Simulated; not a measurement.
# SrAlGeH: structure types compared, part 4 of 4

Aim: relax 2 candidate structures of SrAlGeH by the same steps and rank them by energy.

DFT PBE, scalar-relativistic, plane waves, PAW. Earlier steps stand in the parts before.

**7. Relaxing cell and atoms (candidate B)**

File input.yaml:

```yaml
crystal:
  lattice:
    - [4.224780521, 0.0, 0.0]
    - [0.0, 4.224780521, 0.0]
    - [0.0, 0.0, 8.8194102841]
  atoms:
    - { symbol: Sr, position: [0.5, 0.0, 0.352040167] }
    - { symbol: Sr, position: [0.0, 0.5, 0.647959833] }
    - { symbol: Al, position: [0.5, 0.5, 0.0] }
    - { symbol: Al, position: [0.0, 0.0, 0.0] }
    - { symbol: Ge, position: [0.5, 0.0, 0.8274074101] }
    - { symbol: Ge, position: [0.0, 0.5, 0.1725925899] }
    - { symbol: H, position: [0.5, 0.5, 0.5] }
    - { symbol: H, position: [0.0, 0.0, 0.5] }
basis:
  ecutwfc: 420
kpoints:
  mp_grid: { grid: [10, 10, 4] }
hamiltonian:
  xc: pbe
scf:
  occupations: { method: gaussian, width: 0.1 }
output:
  forces: true
  stress: true
  eigenvalues: true
relax:
  adjacent_minimum: "off"
  f_tol: 0.01
  max_steps: 80
  cell: { stress_tol: 0.05 }
```

Launch:

```console
> dft run input.yaml --threads 1 --pin off --max-ram 2560MiB --backend cpu --events-out ev --progress --plain --runs-dir out
```

The log of the run:

```text
Warning: RAYON_NUM_THREADS=1 ignored (pool sized by the plan → 1); use --threads N
Engine: dft, aarch64-unknown-linux-gnu
Pseudopotentials: kind: paw
Pseudopotential: Sr, paw, valence charge 10, recommended cutoff 420 eV (normal), Sr.paw
Pseudopotential: Al, paw, valence charge 3, recommended cutoff 420 eV (normal), Al.paw
Pseudopotential: Ge, paw, valence charge 14, recommended cutoff 420 eV (normal), Ge.paw
Pseudopotential: H, paw, valence charge 1, recommended cutoff 420 eV (normal), H.paw
Functional definition: PBE
  parameter kappa = 0.804
  parameter beta = 0.06672455060314922
  exchange = pbe_x(kappa = kappa, mu = beta*pi^2/3)
  correlation = pbe_c(beta = beta)
Crystal: 8 atoms, lattice volume = 157.416 Å³
Basis set: ecut = 420 eV, 3033 PW (Γ), exchange–correlation on 60×60×120 points (8 copies of the dense FFT grid, shifted against one another)
Bands: 36, of which v1, the nominal top of the filled ones, is band 28 counted from 1 (27 counted from 0)
Symmetry: 16 space group operations
Space group: P4/nmm (ITA 129), of the structure as read, at distance tolerance 5.4e-5 Å
k-points: 63 of 400
Non-local potential: Sr, projectors of the file, l = 0: 3, l = 1: 2, l = 2: 2
Non-local potential: Al, projectors of the file, l = 0: 2, l = 1: 2, l = 2: 1
Non-local potential: Ge, projectors of the file, l = 0: 2, l = 1: 2, l = 2: 3, l = 3: 1
Non-local potential: H, projectors of the file, l = 0: 2, l = 1: 1
PAW form: soft (Blöchl's): semilocal exchange-correlation on the pseudo side does not see the compensation charge
PAW one-centre angular grid: Sr, 110 points (default); XC on 64 Gauss nodes
PAW one-centre angular grid: Al, 110 points (default); XC on 64 Gauss nodes
PAW one-centre angular grid: Ge, 590 points (default); XC on 64 Gauss nodes
PAW one-centre angular grid: H, 110 points (default); XC on 64 Gauss nodes
Initial density: superposition of atomic densities (neutral atoms: chi_scale 0, normalization atom), corrected by the library's trained network
Initial wavefunctions: pseudopotential atomic-orbital guess
Functional: x = pbe(κ = 0.804, μ = 0.2195149727645171), c = pbe(β = 0.06672455060314922)
SCF iter   1: F=—  HF=-16788.926567 eV  |F-HF|=—  |Δ(HF+E_count)|=         —  Δρ=2.15e-3  dr2=3.35e-2  ethr=1.77e-3  ⟨swp⟩=10.8  Hψ=12526  notcnv=0
preconditioner: auto → Kerker (q_TF=auto, 2.297 Å⁻¹)  [metal: Δε(μ)=0.009 eV  Ē_g=6.869 eV  σ=0.100 eV  W_gap=0.05  n_scr=38 (ndim 8)  ℏωp=13.2 eV  f_vac=0.000  D(μ)=1.49/eV (n_scr^D=2)]
SCF iter   2: F=—  HF=-16788.923968 eV  |F-HF|=—  |Δ(HF+E_count)|=   2.60e-3  Δρ=1.50e-3  dr2=2.39e-2  ethr=5.98e-5  ⟨swp⟩=2.2  Hψ=3380  notcnv=0  defer=3
SCF iter   3: F=—  HF=-16788.920899 eV  |F-HF|=—  |Δ(HF+E_count)|=   3.07e-3  Δρ=9.33e-4  dr2=4.38e-3  ethr=4.27e-5  ⟨swp⟩=2.0  Hψ=3738  notcnv=0  defer=3
SCF iter   4: F=—  HF=-16788.919150 eV  |F-HF|=—  |Δ(HF+E_count)|=   1.75e-3  Δρ=5.67e-4  dr2=9.54e-4  ethr=7.82e-6  ⟨swp⟩=2.0  Hψ=3734  notcnv=0  defer=3
SCF iter   5: F=—  HF=-16788.919018 eV  |F-HF|=—  |Δ(HF+E_count)|=   1.32e-4  Δρ=2.08e-4  dr2=4.17e-4  ethr=1.70e-6  ⟨swp⟩=2.8  Hψ=3825  notcnv=0  defer=3
SCF iter   6: F=—  HF=-16788.918938 eV  |F-HF|=—  |Δ(HF+E_count)|=   8.01e-5  Δρ=9.49e-5  dr2=4.02e-5  ethr=7.45e-7  ⟨swp⟩=2.0  Hψ=2366  notcnv=0  defer=3
SCF iter   7: F=—  HF=-16788.919066 eV  |F-HF|=—  |Δ(HF+E_count)|=   1.28e-4  Δρ=2.68e-5  dr2=1.92e-6  ethr=7.17e-8  ⟨swp⟩=3.0  Hψ=3868  notcnv=0  defer=9
SCF iter   8: F=—  HF=-16788.919066 eV  |F-HF|=—  |Δ(HF+E_count)|=   1.99e-7  Δρ=6.51e-6  dr2=1.26e-7  ethr=3.42e-9  ⟨swp⟩=2.6  Hψ=3495  notcnv=0  defer=9
SCF iter   9: F=-16788.919066 eV  HF=-16788.919066 eV  |F-HF|=1.27e-8  |Δ(HF+E_count)|=   3.30e-8  Δρ=2.93e-6  dr2=1.75e-8  ethr=1.79e-10  ⟨swp⟩=11.5  Hψ=11051  notcnv=0
SCF 1 converged in 9 iterations: F = -16788.919066 eV  dr2 = 1.75e-8
relax step   1: F+E_penalty+E_count = -16788.91906584 eV  Δ(F+E_penalty+E_count) = +0.000e0 eV  max|allowed force component| = 2.865e-1 eV/Å  Δτ_max = 0.0000 Å  P = -0.085 GPa  Ω = 157.416 Å³  (9 SCF iters, dr2 threshold 1.00e-7 eV, accepted)
Crystal: 8 atoms, lattice volume = 153.369 Å³
Basis set: ecut = 420 eV, 3021 PW (Γ), exchange–correlation on 60×60×120 points (8 copies of the dense FFT grid, shifted against one another)
Initial density: handed on by an earlier stage of this run
Initial wavefunctions: those handed on with the density
iter 1 solved again at ethr=5.86e-5 eV; its pass at ethr=3.10e-3 eV (dr2=3.28e-2 eV) is discarded
SCF iter   1: F=—  HF=-16788.949453 eV  |F-HF|=—  |Δ(HF+E_count)|=         —  Δρ=4.38e-3  dr2=3.34e-2  ethr=5.86e-5  ⟨swp⟩=1.1  Hψ=14272  notcnv=0
preconditioner: auto → Kerker (q_TF=auto, 2.307 Å⁻¹)  [metal: Δε(μ)=0.003 eV  Ē_g=6.932 eV  σ=0.100 eV  W_gap=0.02  n_scr=38 (ndim 8)  ℏωp=13.4 eV  f_vac=0.000  D(μ)=1.38/eV (n_scr^D=2)]
SCF iter   2: F=—  HF=-16788.943890 eV  |F-HF|=—  |Δ(HF+E_count)|=   5.56e-3  Δρ=2.34e-3  dr2=1.47e-2  ethr=5.86e-5  ⟨swp⟩=1.0  Hψ=2296  notcnv=0
SCF iter   3: F=—  HF=-16788.941161 eV  |F-HF|=—  |Δ(HF+E_count)|=   2.73e-3  Δρ=6.19e-4  dr2=3.16e-3  ethr=2.63e-5  ⟨swp⟩=2.0  Hψ=3591  notcnv=0
SCF iter   4: F=—  HF=-16788.940566 eV  |F-HF|=—  |Δ(HF+E_count)|=   5.94e-4  Δρ=3.36e-4  dr2=1.27e-3  ethr=5.65e-6  ⟨swp⟩=2.0  Hψ=3424  notcnv=0
SCF iter   5: F=—  HF=-16788.940294 eV  |F-HF|=—  |Δ(HF+E_count)|=   2.72e-4  Δρ=1.83e-4  dr2=1.60e-4  ethr=2.27e-6  ⟨swp⟩=1.9  Hψ=2642  notcnv=0
SCF iter   6: F=—  HF=-16788.940367 eV  |F-HF|=—  |Δ(HF+E_count)|=   7.32e-5  Δρ=6.65e-5  dr2=1.15e-5  ethr=2.86e-7  ⟨swp⟩=2.9  Hψ=3947  notcnv=0
SCF iter   7: F=-16788.940366 eV  HF=-16788.940366 eV  |F-HF|=1.30e-7  |Δ(HF+E_count)|=   9.98e-7  Δρ=1.57e-5  dr2=6.14e-7  ethr=1.43e-9  ⟨swp⟩=7.0  Hψ=12760  notcnv=0
SCF 2 converged in 7 iterations: F = -16788.940366 eV  dr2 = 6.14e-7
relax step   2: F+E_penalty+E_count = -16788.94036629 eV  Δ(F+E_penalty+E_count) = -2.130e-2 eV  max|allowed force component| = 1.653e-1 eV/Å  Δτ_max = 0.0697 Å  P = +0.977 GPa  Ω = 153.369 Å³  energy of the carried Pulay correction = +1.112e-3 eV  (7 SCF iters, dr2 threshold 8.00e-7 eV, accepted)
Crystal: 8 atoms, lattice volume = 157.727 Å³
Basis set: ecut = 420 eV, 3055 PW (Γ), exchange–correlation on 60×60×120 points (8 copies of the dense FFT grid, shifted against one another)
iter 1 solved again at ethr=4.35e-5 eV; its pass at ethr=3.10e-3 eV (dr2=2.44e-2 eV) is discarded
SCF iter   1: F=—  HF=-16788.967004 eV  |F-HF|=—  |Δ(HF+E_count)|=         —  Δρ=3.16e-3  dr2=2.43e-2  ethr=4.35e-5  ⟨swp⟩=1.0  Hψ=13750  notcnv=0
preconditioner: auto → Kerker (q_TF=auto, 2.296 Å⁻¹)  [metal: Δε(μ)=0.005 eV  Ē_g=6.896 eV  σ=0.100 eV  W_gap=0.03  n_scr=38 (ndim 8)  ℏωp=13.2 eV  f_vac=0.000  D(μ)=1.35/eV (n_scr^D=2)]
SCF iter   2: F=—  HF=-16788.962435 eV  |F-HF|=—  |Δ(HF+E_count)|=   4.57e-3  Δρ=1.68e-3  dr2=1.20e-2  ethr=4.35e-5  ⟨swp⟩=1.1  Hψ=2272  notcnv=0
SCF iter   3: F=—  HF=-16788.959631 eV  |F-HF|=—  |Δ(HF+E_count)|=   2.80e-3  Δρ=4.88e-4  dr2=3.09e-3  ethr=2.14e-5  ⟨swp⟩=2.8  Hψ=3951  notcnv=0
SCF iter   4: F=—  HF=-16788.959085 eV  |F-HF|=—  |Δ(HF+E_count)|=   5.46e-4  Δρ=3.12e-4  dr2=1.09e-3  ethr=5.52e-6  ⟨swp⟩=2.0  Hψ=3525  notcnv=0
SCF iter   5: F=—  HF=-16788.958817 eV  |F-HF|=—  |Δ(HF+E_count)|=   2.67e-4  Δρ=1.54e-4  dr2=1.11e-4  ethr=1.94e-6  ⟨swp⟩=2.8  Hψ=3881  notcnv=0
SCF iter   6: F=—  HF=-16788.958862 eV  |F-HF|=—  |Δ(HF+E_count)|=   4.51e-5  Δρ=5.22e-5  dr2=1.01e-5  ethr=1.98e-7  ⟨swp⟩=2.8  Hψ=3947  notcnv=0
SCF iter   7: F=-16788.958860 eV  HF=-16788.958861 eV  |F-HF|=1.69e-7  |Δ(HF+E_count)|=   1.81e-6  Δρ=1.67e-5  dr2=6.13e-7  ethr=1.43e-9  ⟨swp⟩=7.4  Hψ=12794  notcnv=0
SCF 3 converged in 7 iterations: F = -16788.958860 eV  dr2 = 6.13e-7
relax step   3: F+E_penalty+E_count = -16788.95886048 eV  Δ(F+E_penalty+E_count) = -1.849e-2 eV  max|allowed force component| = 1.115e-1 eV/Å  Δτ_max = 0.0473 Å  P = -0.050 GPa  Ω = 157.727 Å³  energy of the carried Pulay correction = -8.430e-5 eV  (7 SCF iters, dr2 threshold 8.00e-7 eV, accepted)
[... 11 lines left out ...]
relax step   4: F+E_penalty+E_count = -16788.94955536 eV  Δ(F+E_penalty+E_count) = +9.305e-3 eV  max|allowed force component| = 2.670e-1 eV/Å  Δτ_max = 0.0682 Å  P = +0.002 GPa  Ω = 157.547 Å³  energy of the carried Pulay correction = -3.568e-5 eV  (7 SCF iters, dr2 threshold 7.78e-7 eV, rejected (line search))
[... 15 lines left out ...]
relax step   5: F+E_penalty+E_count = -16788.96272958 eV  Δ(F+E_penalty+E_count) = -3.869e-3 eV  max|allowed force component| = 8.745e-3 eV/Å  Δτ_max = 0.0216 Å  P = -0.044 GPa  Ω = 157.910 Å³  energy of the carried Pulay correction = -1.339e-4 eV  (10 SCF iters, accepted)
[... 11 lines left out ...]
relax step   6: F+E_penalty+E_count = -16788.96278613 eV  Δ(F+E_penalty+E_count) = -5.655e-5 eV  max|allowed force component| = 3.483e-3 eV/Å  Δτ_max = 0.0015 Å  P = -0.013 GPa  Ω = 157.891 Å³  energy of the carried Pulay correction = -1.287e-4 eV  (7 SCF iters, dr2 threshold 9.55e-9 eV, accepted)
Basis set: ecut = 420 eV, 3055 PW (Γ), exchange–correlation on 60×60×128 points (8 copies of the dense FFT grid, shifted against one another)
Initial wavefunctions: pseudopotential atomic-orbital guess (no wavefunctions were taken with the density)
iter 1 solved again at ethr=1.48e-6 eV; its pass at ethr=3.10e-3 eV (dr2=8.28e-4 eV) is discarded
SCF iter   1: F=—  HF=-16788.956602 eV  |F-HF|=—  |Δ(HF+E_count)|=         —  Δρ=5.62e-4  dr2=1.34e-5  ethr=1.48e-6  ⟨swp⟩=3.1  Hψ=18247  notcnv=0
SCF iter   2: F=—  HF=-16788.961722 eV  |F-HF|=—  |Δ(HF+E_count)|=   5.12e-3  Δρ=2.84e-4  dr2=2.83e-6  ethr=2.39e-8  ⟨swp⟩=2.0  Hψ=3261  notcnv=0
SCF iter   3: F=—  HF=-16788.963386 eV  |F-HF|=—  |Δ(HF+E_count)|=   1.66e-3  Δρ=2.34e-5  dr2=7.05e-8  ethr=5.05e-9  ⟨swp⟩=2.0  Hψ=3245  notcnv=0
SCF iter   4: F=—  HF=-16788.963397 eV  |F-HF|=—  |Δ(HF+E_count)|=   1.10e-5  Δρ=1.84e-6  dr2=2.09e-8  ethr=1.26e-10  ⟨swp⟩=2.0  Hψ=3887  notcnv=0
SCF iter   5: F=—  HF=-16788.963397 eV  |F-HF|=—  |Δ(HF+E_count)|=   1.14e-8  Δρ=9.72e-7  dr2=5.64e-9  ethr=3.73e-11  ⟨swp⟩=2.7  Hψ=3950  notcnv=0
SCF iter   6: F=—  HF=-16788.963397 eV  |F-HF|=—  |Δ(HF+E_count)|=  7.97e-10  Δρ=5.51e-7  dr2=2.61e-9  ethr=1.01e-11  ⟨swp⟩=2.0  Hψ=2898  notcnv=0
SCF iter   7: F=—  HF=-16788.963397 eV  |F-HF|=—  |Δ(HF+E_count)|=  5.53e-10  Δρ=2.03e-7  dr2=3.09e-10  ethr=4.66e-12  ⟨swp⟩=2.0  Hψ=2626  notcnv=0
SCF iter   8: F=-16788.963397 eV  HF=-16788.963397 eV  |F-HF|=3.64e-12  |Δ(HF+E_count)|=  2.55e-11  Δρ=1.13e-7  dr2=2.10e-11  ethr=1.00e-12  ⟨swp⟩=5.9  Hψ=9130  notcnv=0
SCF 7 converged in 8 iterations: F = -16788.963397 eV  dr2 = 2.10e-11
relax step   7: F+E_penalty+E_count = -16788.96339660 eV  Δ(F+E_penalty+E_count) = -6.105e-4 eV  max|allowed force component| = 3.657e-3 eV/Å  Δτ_max = 0.0000 Å  P = -0.007 GPa  Ω = 157.891 Å³  stress off target by 1.77e-2 GPa  SCF on the basis re-selected at this cell (its energy is not comparable with the rows above)  (8 SCF iters)
basis re-selected at this cell: Δ(F+E_penalty+E_count) = -6.105e-4 eV, ΔP = +0.006 GPa vs the last step (what re-selecting the basis moved, of the pressure what is left beyond the Pulay correction that the steps carried, after the strain that the cell walked since its last selection, with what the two solves' SCF thresholds leave and, on support functions, any second-order correction that the steps lacked; it is no measure of the basis error at this ecutwfc). The dense FFT grid was sized anew with the basis: this SCF ran on 30×30×64 points, the steps before it on 30×30×60, so part of this shift can come from that change (see relax.cell in the input reference). This SCF's stress stands 1.77e-2 GPa from its target on what of the cell is left free (relax.cell.stress_tol is 5.00e-2 GPa) and its largest allowed force component is 3.66e-3 eV/Å (relax.f_tol is 1.00e-2 eV/Å): within both
SCF converged after 8 iterations
Free energy (F): -16788.963397 eV
Harris-Foulkes:  -16788.963397 eV  (|F-HF|=3.64e-12)
Internal energy: -16788.956513 eV  (E = F + TS)
E sigma→0 (E₀):  -16788.959955 eV
Entropy (-TS):   -0.006884 eV (-0.860 meV/atom)
Fermi energy:    7.635333 eV
--- Per-component energies (eV) ---
  E_band       = -479.925034
  E_kinetic    = 786.188059
  E_local      = -6686.261562  (includes V_loc(G=0)·N_el)
  E_nonlocal   = 1261.817622
  E_hartree    = 2703.642034
  E_xc         = -596.340659
  E_vxc        = -535.942803  (∫ρ·V_xc dr)
  E_paw        = -10362.948392  (= ΣΔE_a)
  E_vpaw       = -713.008616  (= ΣTr[D̂ρ^β])
  E_aug_tail   = -0.001814  (compensation charges beyond the density's cutoff)
  E_ewald      = -3895.051800
  E_smearing   = -0.006884  (= −TS)
  E_closure    = 0.000000  (closes the sum)
  Σ components = -16788.963397   (vs F -16788.963397, Δ=0.00e0)
--- Forces (eV/Å), atoms counted from 1 ---
  atom   1  Sr     0.00000000     0.00000000     0.00149127
  atom   2  Sr     0.00000000     0.00000000    -0.00149127
  atom   3  Al     0.00000000     0.00000000     0.00000000
  atom   4  Al     0.00000000     0.00000000     0.00000000
  atom   5  Ge     0.00000000     0.00000000     0.00365690
  atom   6  Ge     0.00000000     0.00000000    -0.00365690
  atom   7  H      0.00000000     0.00000000     0.00000000
  atom   8  H      0.00000000     0.00000000    -0.00000000
  max |Σ_I F_I| component: 2.02e-17 eV/Å
--- Stress (GPa, compression-positive) ---
       -0.017665       0.000000       0.000000
        0.000000      -0.017665       0.000000
        0.000000       0.000000       0.012994
  P = ⅓ Tr σ = -0.0074 GPa (-0.074 kbar)
--- Band table (eV; the first three rows and the last of 63) ---
  k-point 0: bands = ["-27.5674", "-27.5415", "-16.2375", "-16.2364", "-16.2320", "-16.2320", "-16.2295", "-16.2295", "-16.2261", "-16.2253", "-16.2140", "-16.2135", "-9.7712", "-9.5692", "-9.5536", "-9.5536", "-9.4706", "-9.4706", "-3.1943", "-1.0298", "2.3534", "4.7958", "5.1341", "5.1972", "5.1972", "6.1157", "7.2758", "7.6302", "7.6302", "7.6471", "9.0862", "10.8669", "11.2149", "11.2149", "11.9068", "12.2060"]
  k-point 1: bands = ["-27.5674", "-27.5415", "-16.2375", "-16.2364", "-16.2320", "-16.2320", "-16.2295", "-16.2295", "-16.2261", "-16.2253", "-16.2140", "-16.2135", "-9.7695", "-9.5713", "-9.5536", "-9.5536", "-9.4707", "-9.4707", "-3.1804", "-1.0773", "2.6004", "4.1472", "5.1443", "5.1959", "5.1959", "6.8138", "7.1774", "7.6383", "7.6383", "7.7506", "9.4233", "10.4799", "10.8809", "11.2518", "11.2518", "11.4005"]
  k-point 2: bands = ["-27.5674", "-27.5415", "-16.2375", "-16.2364", "-16.2320", "-16.2320", "-16.2295", "-16.2295", "-16.2261", "-16.2253", "-16.2140", "-16.2135", "-9.7677", "-9.5734", "-9.5535", "-9.5535", "-9.4707", "-9.4707", "-3.1661", "-1.1237", "3.1535", "3.3681", "5.1548", "5.1947", "5.1947", "7.0923", "7.3180", "7.6465", "7.6465", "8.0992", "9.5690", "10.0225", "10.5712", "10.6851", "11.3112", "11.3112"]
  k-point 62: bands = ["-27.5387", "-27.5387", "-16.2343", "-16.2343", "-16.2303", "-16.2303", "-16.2298", "-16.2298", "-16.2283", "-16.2283", "-16.2112", "-16.2112", "-9.7517", "-9.7517", "-9.6096", "-9.6096", "-9.5866", "-9.5866", "-0.6788", "-0.6788", "1.9297", "1.9297", "4.6815", "4.6815", "4.7300", "4.7300", "4.9126", "4.9126", "8.7777", "8.7777", "9.4536", "9.4536", "10.4835", "10.4835", "13.1078", "13.1078"]
--- Relaxed structure (6 steps of the walk, 5 accepted, 1 SCFs on fresh bases) ---
  F+E_penalty+E_count = -16788.96339660 eV   max|allowed force component| = 3.657e-3 eV/Å   (the final SCF, on the basis selected at the relaxed cell)
  cell:  # Å, volume = 157.8909 Å³
    - [4.153211212644748, -3.390610262742539e-34, 0.0]
    - [-3.390610262742539e-34, 4.153211212644748, 0.0]
    - [0.0, 0.0, 9.153539207211978]
  atoms:
    - { symbol: Sr, position: [0.5, 1.0573042814700776e-36, 0.3527636039199843] }
    - { symbol: Sr, position: [-1.446837437801161e-35, 0.5, 0.6472363960800158] }
    - { symbol: Al, position: [0.5, 0.5, -2.458672717472162e-19] }
    - { symbol: Al, position: [-2.8135423405856436e-35, -3.216430919419505e-36, -2.458672717472162e-19] }
    - { symbol: Ge, position: [0.5, 1.76959348161834e-36, 0.8253741343907649] }
    - { symbol: Ge, position: [-1.0239157252131322e-36, 0.5, 0.17462586560923513] }
    - { symbol: H, position: [0.5, 0.5, 0.5] }
    - { symbol: H, position: [2.9515483731143697e-35, 1.0573042814700796e-36, 0.5] }
```

Wall time 2.6 min (1 thread of Arm Neoverse V2, shared host); peak memory 0.57 GiB.

Step by step:

| step | energy from step 1 (eV/cell) | largest force component (eV/Å) | pressure (GPa) | volume (Å³) |
| --- | --- | --- | --- | --- |
| 1 | 0.0000 | 0.2865 | -0.08 | 157.42 |
| 2 | -0.0213 | 0.1653 | 0.98 | 153.37 |
| 3 | -0.0398 | 0.1115 | -0.05 | 157.73 |
| 4 | -0.0305 | 0.2670 | 0.00 | 157.55 |
| 5 | -0.0437 | 0.0087 | -0.04 | 157.91 |
| 6 | -0.0437 | 0.0035 | -0.01 | 157.89 |
| 7 | -0.0443 | 0.0037 | -0.01 | 157.89 |

Step 1 is the start. Step 7 repeats the geometry before it on a plane-wave basis chosen anew for that cell, so its energy need not be comparable with the rows above. Step 4 was tried and not accepted.

|  | before | after | change |
| --- | --- | --- | --- |
| a (Å) | 4.225 | 4.153 | -1.7 % |
| b (Å) | 4.225 | 4.153 | -1.7 % |
| c (Å) | 8.819 | 9.154 | +3.8 % |
| volume (Å³/atom) | 19.68 | 19.74 | +0.3 % |
| shortest distance (Å) | 2.483 | 2.476 | -0.3 % |
| space group (0.01 Å) | P4/nmm | P4/nmm | same |

The run keeps the 16 symmetry operations of the start, so it could not have lowered the symmetry.

**8. The same system, input altered**

File input.yaml:

```yaml
crystal:
  lattice:
    - [4.1532112126, 0.0, 0.0]
    - [0.0, 4.1532112126, 0.0]
    - [0.0, 0.0, 9.1535392072]
  atoms:
    - { symbol: Sr, position: [0.5, 0.0, 0.3527636039], spin: 2.0 }
    - { symbol: Sr, position: [0.0, 0.5, 0.6472363961] }
    - { symbol: Al, position: [0.5, 0.5, 0.0] }
    - { symbol: Al, position: [0.0, 0.0, 0.0] }
    - { symbol: Ge, position: [0.5, 0.0, 0.8253741344] }
    - { symbol: Ge, position: [0.0, 0.5, 0.1746258656] }
    - { symbol: H, position: [0.5, 0.5, 0.5] }
    - { symbol: H, position: [0.0, 0.0, 0.5] }
basis:
  ecutwfc: 420
kpoints:
  mp_grid: { grid: [10, 10, 4] }
hamiltonian:
  xc: pbe
scf:
  occupations: { method: gaussian, width: 0.1 }
  max_iter: 75
output:
  forces: true
  eigenvalues: true
  stress: true
```

Launch:

```console
> dft run input.yaml --threads 1 --pin off --max-ram 2560MiB --backend cpu --events-out ev --progress --plain --runs-dir out
```

The log of the run:

```text
Error: inconsistent input (magnetization.spin_polarized): false but per-atom `spin:`, `per_species`, `initial_magnetization`, `magnetic_field`, or `spin_locking` is set
```

Run time: 0.02 s. Hardware: 1 thread of Arm Neoverse V2, shared host; peak memory 0.03 GiB.

**9. What went wrong**

Nothing was computed: the input was turned down at the start. The line that matters: «inconsistent input (magnetization.spin_polarized): false but per-atom `spin:`, `per_species`, `initial_magnetization`, `magnetic_field`, or `spin_locking` is set»

Moments need two spin channels, and the input asks for one.

The cure: switch spin polarisation on, or remove the moments.

**10. What came out**

This closing draws on all 4 parts.

Formation energies count from the elements, computed with the same settings in runs not shown here.

```
candidate                                                            start  space group at the end  atoms  volume (Å³/atom)  energy above the lowest (meV/atom)  gap on the mesh (eV)  formation energy (eV/atom)
        A  structure listed in a database for this formula (P3m1, No. 156)                    P3m1      4             19.63                                 0.0                  0.72                      -0.505
        B                                    SrCuSF type (P4/nmm, No. 129)                  P4/nmm      8             19.74                                29.4                  0.00                      -0.475
```

A (P3m1) is lowest, 29 meV/atom under B. Other structures, not tried here, may lie lower. With -0.50 eV/atom the lowest lies under the elements, which doesn't yet make it stable against other compounds of them.

These are semilocal Kohn-Sham gaps, which aren't the measured quantity. Such gaps usually fall short of the measured ones.
